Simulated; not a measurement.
# Be5C3N: one candidate of a structure search

The task: take a trial cell of Be5C3N to zero force and stress.

Method: DFT PBE, scalar-relativistic, plane waves, PAW.

## Step 1: The starting structure

It takes space group P-62m (No. 189, hexagonal). The conventional cell has a = 5.293 Å, b = 5.293 Å, c = 3.255 Å, α = 90.00°, β = 90.00°, γ = 120.00°. Be (site symmetry m2m) is surrounded by 2 N at 2.05 Å and 4 Be at 2.07 to 2.17 Å. Be (site symmetry -6) is surrounded by 3 Be at 2.07 Å and 6 C at 2.29 Å. Around C (site symmetry m2m) lie 1 N at 2.15 Å and 4 Be at 2.29 Å. N (site symmetry -62m) is surrounded by 6 Be at 2.05 Å.

As a file:

```xyz
9
Lattice="5.2927 0.0000 0.0000 -2.6463 4.5836 0.0000 0.0000 0.0000 3.2546" Properties=species:S:1:pos:R:3 pbc="T T T"
Be    1.2517    0.0000    0.0000
Be   -0.6259    1.0840    0.0000
Be    2.6463    1.5279    0.0000
Be    0.0000    3.0557    0.0000
Be    2.0205    3.4996    0.0000
C     3.1390    0.0000    1.6273
C     1.0768    1.8651    1.6273
C    -1.5695    2.7184    1.6273
N     0.0000    0.0000    1.6273
```

A structure generator made this guess: species swapped into a database cell of Lu3Ga5Ni (P-62m, No. 189), with C on the Lu sites, Be on the Ga sites and N on the Ni sites. Its size is a rough estimate.

## Step 2: Probe: one point on a coarse mesh

Input file input.yaml:

```yaml
crystal:
  lattice:
    - [5.29265797, 0.0, 0.0]
    - [-2.64632898, 4.58357625, 0.0]
    - [0.0, 0.0, 3.25463551]
  atoms:
    - { symbol: Be, position: [0.236499, 0.0, 0.0] }
    - { symbol: Be, position: [0.0, 0.236499, 0.0] }
    - { symbol: Be, position: [0.66666667, 0.33333333, 0.0] }
    - { symbol: Be, position: [0.33333333, 0.66666667, 0.0] }
    - { symbol: Be, position: [0.763501, 0.763501, 0.0] }
    - { symbol: C, position: [0.59307992, 0.0, 0.5] }
    - { symbol: C, position: [0.40692008, 0.40692008, 0.5] }
    - { symbol: C, position: [0.0, 0.59307992, 0.5] }
    - { symbol: "N", position: [0.0, 0.0, 0.5] }
basis:
  ecutwfc: 420
kpoints:
  mp_grid: { grid: [6, 6, 6] }
hamiltonian:
  xc: pbe
scf:
  occupations: { method: gaussian, width: 0.1 }
  lower_state_search: "off"
output:
  forces: true
  stress: true
  eigenvalues: true
```

Started as:

```console
> dft run input.yaml --threads 1 --pin off --max-ram 2560MiB --backend cpu --events-out ev --progress --plain --runs-dir out
```

The log of the run (excerpt; [...] marks lines left out):

```text
[...]
SCF converged after 8 iterations
Free energy (F): -1585.053098 eV
[...]
E sigma→0 (E₀):  -1585.045803 eV
Entropy (-TS):   -0.014590 eV (-1.621 meV/atom)
Fermi energy:    7.379905 eV
[...]
--- Forces (eV/Å), atoms counted from 1 ---
  atom   1  Be    -0.52425433     0.00000000     0.00000000
  atom   2  Be     0.26212717    -0.45401757     0.00000000
  atom   3  Be    -0.00000000    -0.00000000     0.00000000
  atom   4  Be    -0.00000000     0.00000000     0.00000000
  atom   5  Be     0.26212717     0.45401757     0.00000000
  atom   6  C     -0.11897048     0.00000000     0.00000000
  atom   7  C      0.05948524     0.10303146     0.00000000
  atom   8  C      0.05948524    -0.10303146     0.00000000
[...]
--- Stress (GPa, compression-positive) ---
        2.674620       0.000000       0.000000
        0.000000       2.674620       0.000000
        0.000000       0.000000     -63.441034
  P = ⅓ Tr σ = -19.3639 GPa (-193.639 kbar)
--- Band table (eV; the first three rows and the last of 28) ---
  k-point 0: bands = ["-9.0889", "-4.4313", "-2.8739", "-2.8739", "0.5785", "0.5785", "1.5630", "2.2400", "5.9064", "6.8520", "6.8585", "6.8585", "7.6005", "7.6005", "7.6960", "8.8767", "8.8767", "9.9088", "9.9199", "9.9199", "12.3320", "12.3320", "13.1831"]
[...]
```

Wall time 2.2 s (1 thread of Intel Xeon 6975P-C (Granite Rapids), shared host); peak memory 0.34 GiB.

Read-out: pressure -19.4 GPa, largest force 0.52 eV/Å, gap on this mesh none (metal). A cheap, loose relaxation comes first.

## Step 3: Spin check on a coarse mesh

input.yaml, as its differences from that of step 2:

```diff
@@ -11,6 +11,6 @@
     - { symbol: Be, position: [0.763501, 0.763501, 0.0] }
-    - { symbol: C, position: [0.59307992, 0.0, 0.5] }
-    - { symbol: C, position: [0.40692008, 0.40692008, 0.5] }
-    - { symbol: C, position: [0.0, 0.59307992, 0.5] }
-    - { symbol: "N", position: [0.0, 0.0, 0.5] }
+    - { symbol: C, position: [0.59307992, 0.0, 0.5], spin: 1.0 }
+    - { symbol: C, position: [0.40692008, 0.40692008, 0.5], spin: 1.0 }
+    - { symbol: C, position: [0.0, 0.59307992, 0.5], spin: 1.0 }
+    - { symbol: "N", position: [0.0, 0.0, 0.5], spin: 1.0 }
 basis:
@@ -28 +28,4 @@
   eigenvalues: true
+  populations: true
+magnetization:
+  spin_polarized: true
```

Started as:

```console
> dft run input.yaml --threads 1 --pin off --max-ram 2560MiB --backend cpu --events-out ev --progress --plain --runs-dir out
```

The log of the run (excerpt; [...] marks lines left out):

```text
[...]
SCF converged after 23 iterations
Magnetization: 0.0000 μB (13.5000 up, 13.5000 down)
Absolute magnetization: 0.0000 μB (∫|ρ↑−ρ↓|, with the PAW one-centre terms)
Spin contamination: 0.0000 ħ² per cell (⟨S²⟩ above its minimum at these occupations)
[...]
Free energy (F): -1585.053098 eV
[...]
E sigma→0 (E₀):  -1585.045803 eV
Entropy (-TS):   -0.014590 eV (-1.621 meV/atom)
Fermi energy:    7.379900 eV
[...]
[... band rows left out ...]
[...]
--- Löwdin populations: 9 sites ---
  site symbol       q [e]    m [muB]
     0     Be      0.7876     0.0000
     1     Be      0.7876     0.0000
     2     Be      0.6850     0.0000
     3     Be      0.6850     0.0000
     4     Be      0.7876     0.0000
     5      C      5.1153    -0.0000
     6      C      5.1153    -0.0000
     7      C      5.1153    -0.0000
     8      N      6.0668    -0.0000
  spilling = 0.068679 (of n_electrons = 27.000000)
```

Wall time 11 s (1 thread of Intel Xeon 6975P-C (Granite Rapids), shared host); peak memory 0.39 GiB.

Per atom:

```tsv
atom	Löwdin electrons
Be1	0.79
Be2	0.79
Be3	0.69
Be4	0.69
Be5	0.79
C6	5.12
C7	5.12
C8	5.12
N9	6.07
```

The Löwdin counts miss 1.85 of the 27 electrons, which the atomic orbitals do not span, so they are no charges.

The same cell is solved with trial moments on C and N. The largest site moment that stays is 0.00 μB and the cell's total 0.00 μB. The workflow keeps spin only above 0.25 μB on a site, so the next run goes without spin.

(Part 1 of 4 ends here.)
